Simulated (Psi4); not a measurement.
# A workflow on SeO2 (selenium dioxide)

Wanted: a geometry optimisation (BP86/6-311G**), then vibrational wavenumbers of SeO2 (selenium dioxide). 

The results are computed with Psi4 1.11.

**Measured values to compare with.**

NIST CCCBDB quotes, for the gas: dipole moment 2.62 D.

The runs below are set against these values where they give the same quantity.

### Step 1. The structure to begin with

SeO2: 3 atoms, total charge 0, spin state singlet. SMILES: `O=[Se]=O`. The shape comes from GFN2-xTB, which is rough for such elements, and wasn't checked as a minimum. The run starts from this shape.

Bond lengths: O1–Se2 1.567 Å, Se2–O3 1.568 Å. Angles: O1–Se2–O3 109.3°.

### Step 2. A geometry optimisation at BP86/6-311G(d,p) (density fitting) (run 1)

The input, o2se.in:

```
memory 1600 mb

molecule {
  0 1
  O      0.451050    -1.230020     0.101400
  Se    -0.535420    -0.070350    -0.271180
  O      0.084370     1.300380     0.169780
  symmetry c1
}

set {
  basis 6-311G**
  geom_maxiter 60
}

result, w = optimize("bp86", return_wfn=True)
```

Launch:

```console
psi4 -n 1 o2se.in o2se.out
```

o2se.out:

```text
[...]
  Running in c1 symmetry.
[...]
  Nuclear repulsion =  196.889008916943112
[...]
  Multiplicity = 1
[...]
  Nalpha       = 25
  Nbeta        = 25
[...]
    Number of basis functions: 80
[...]
   @DF-RKS iter   1: -2551.31755457803047   -1.42088e+00   3.54061e-02 ADIIS/DIIS
[...]
   @DF-RKS iter   7: -2552.22243416233914   -5.32054e-11   8.64491e-09 DIIS
[...]
    Orbital Energies [Eh]
    ---------------------
    Doubly Occupied:
       1A   -452.341508     2A    -57.553513     3A    -51.702846
       4A    -51.701441     5A    -51.700646     6A    -18.805420
       7A    -18.805409     8A     -7.675058     9A     -5.664810
      10A     -5.664679    11A     -5.659419    12A     -2.102821
      13A     -2.101323    14A     -2.099938    15A     -2.097476
      16A     -2.096149    17A     -0.974853    18A     -0.905244
      19A     -0.599937    20A     -0.409516    21A     -0.398650
      22A     -0.396663    23A     -0.306365    24A     -0.286035
      25A     -0.278152
[...]
  @DF-RKS Final Energy: -2552.22243416233914
   => Energetics <=
    Nuclear Repulsion Energy =            187.2739298546889017
    One-Electron Energy =               -3920.8417656289502702
    Two-Electron Energy =                1285.9073056246525084
    DFT Exchange-Correlation Energy =    -104.5619040127301531
    Empirical Dispersion Energy =           0.0000000000000000
    VV10 Nonlocal Energy =                  0.0000000000000000
    Total Energy =                      -2552.2224341623391410
[...]
 Multipole Moments:
 ------------------------------------------------------------------------------------
     Multipole            Electronic (a.u.)      Nuclear  (a.u.)        Total (a.u.)
 ------------------------------------------------------------------------------------
 L = 1.  Multiply by 2.5417464519 to convert [e a0] to [Debye]
 Dipole X            :         -3.8242590            2.8176233           -1.0066357
 Dipole Y            :         -0.4495489            0.3312137           -0.1183352
 Dipole Z            :         -0.0000000           -0.0000000           -0.0000000
 Magnitude           :                                                    1.0135673
[...]
  -Total Gradient:
     Atom            X                  Y                   Z
    ------   -----------------  -----------------  -----------------
       1       -0.000139700233     0.000136994290     0.000000000000
       2        0.000092027245     0.000007490350     0.000000000000
       3       -0.000102456932    -0.000162156986     0.000000000000
[...]
    Final optimized geometry and variables:
    Molecular point group: c1
    Full point group: Cs
    Geometry (in Angstrom), charge = 0, multiplicity = 1:
    O            0.786002185127    -1.306329090887    -0.000000000000
    SE          -0.249712063053    -0.029353840351     0.000000000000
    O            0.461651835248     1.452991756999    -0.000000000000
    Psi4 run time: 0:00:08.06
[...]
```

Standard output:

```text
Optimizer: Optimization complete!
```

Run time: 9.3 s. Hardware: 1 thread of Intel Xeon Platinum 8488C (Sapphire Rapids), shared host; peak memory 0.36 GiB.

Step by step:

| step | energy from the first frame kept (eV) | largest force (eV/Å) |
| --- | --- | --- |
| 0 | 0.0000 | 4.0393 |
| 1 | -0.3281 | 0.5923 |
| 2 | -0.3341 | 0.0445 |
| 3 | -0.3341 | 0.0101 |

After the run. Bond lengths: O1–Se2 1.644 Å, Se2–O3 1.644 Å. Angles: O1–Se2–O3 115.3°.

### Step 3. Vibrational wavenumbers at BP86/6-311G(d,p) (density fitting) (run 2)

The input, calc.dat:

```
memory 1600 mb

molecule {
  0 1
  O      0.449890    -1.341442     0.089848
  Se    -0.528617    -0.069423    -0.267731
  O      0.051542     1.407169     0.164101
  symmetry c1
}

set {
  basis                      6-311G**
  reference                  rks
  t                          298.15
  rotational_symmetry_number 2
}

e_tot = frequency('bp86')
print_variables()
```

Launch:

```console
psi4 calc.dat calc.out -n 1
```

calc.out:

```text
[...]
  Running in c1 symmetry.
[...]
  Nuclear repulsion =  187.273904623703800
[...]
  Multiplicity = 1
[...]
  Nalpha       = 25
  Nbeta        = 25
[...]
    Number of basis functions: 80
[...]
   @DF-RKS iter   1: -2551.34990953656961   -1.70728e+00   3.52533e-02 DIIS/ADIIS
[...]
   @DF-RKS iter  12: -2552.22243416230594   -3.18323e-12   9.82722e-10 DIIS
[...]
  @DF-RKS Final Energy: -2552.22243416230594
   => Energetics <=
    Nuclear Repulsion Energy =            187.2738955942578514
    One-Electron Energy =               -3920.8416997406238806
    Two-Electron Energy =                1285.9072732547733722
    DFT Exchange-Correlation Energy =    -104.5619032707131169
    Empirical Dispersion Energy =           0.0000000000000000
    VV10 Nonlocal Energy =                  0.0000000000000000
    Total Energy =                      -2552.2224341623059445
[...]
 Multipole Moments:
 ------------------------------------------------------------------------------------
     Multipole            Electronic (a.u.)      Nuclear  (a.u.)        Total (a.u.)
 ------------------------------------------------------------------------------------
 L = 1.  Multiply by 2.5417464519 to convert [e a0] to [Debye]
 Dipole X            :         -3.8242595            2.8176235           -1.0066359
 Dipole Y            :         -0.4495483            0.3312134           -0.1183349
 Dipole Z            :          0.0018510           -0.0013638            0.0004872
 Magnitude           :                                                    1.0135676
[...]
  -Total Gradient:
     Atom            X                  Y                   Z
    ------   -----------------  -----------------  -----------------
       1       -0.000139516692     0.000136765173     0.000000025870
       2        0.000091766838     0.000007557109    -0.000000043539
       3       -0.000102380199    -0.000161993903     0.000000090343
[...]
  ==> Harmonic Vibrational Analysis <==
[...]
  Freq [cm^-1]                 339.1980            873.1733            911.7992
[...]
  IR activ [km/mol]            22.0563              9.0648             81.2298
[...]
  Total E_0, Enthalpy at 0 [K]                                                        -2552.21759495 [Eh]
[...]
  Total H, Enthalpy at  298.15 [K]                                                    -2552.21333344 [Eh]
[...]
  Total G, Gibbs energy at  298.15 [K]                                                -2552.24330199 [Eh]
[...]
```

On the terminal:

```text
Warning: used thermodynamics relations inappropriate for low-frequency modes: ['339.1980']
```

It took 32 s on 1 thread of Intel Xeon Platinum 8488C (Sapphire Rapids), shared host; peak memory 0.4 GiB.

### Step 4. What came out

```
                                                                       quantity             value
                                  run 1, BP86/6-311G**: total energy at the end    -2552.22243 Eh
                                            run 1, BP86/6-311G**: dipole moment            2.58 D
                                              run 1, BP86/6-311G**: HOMO energy          -7.57 eV
                                              run 1, BP86/6-311G**: LUMO energy          -5.02 eV
                                            run 1, BP86/6-311G**: HOMO–LUMO gap           2.55 eV
                               run 2, BP86/6-311G**: lowest harmonic wavenumber          339 cm⁻¹
                              run 2, BP86/6-311G**: highest harmonic wavenumber          912 cm⁻¹
                                        run 2, BP86/6-311G**: zero-point energy       12.7 kJ/mol
run 2, BP86/6-311G**: ideal-gas entropy at 298.15 K (symmetry number 2 as used)  63.1 cal/(mol K)
```

**Reading.** The optimisation (run 1, BP86/6-311G**) took 4 steps and changed the energy by -0.334 eV. All 3 modes (run 2, BP86/6-311G**) are real, so the shape is a minimum at this level. Experiment gives 2.62 D for the dipole moment (NIST CCCBDB), so the computed value is 0.04 D (1.7 %) too low.
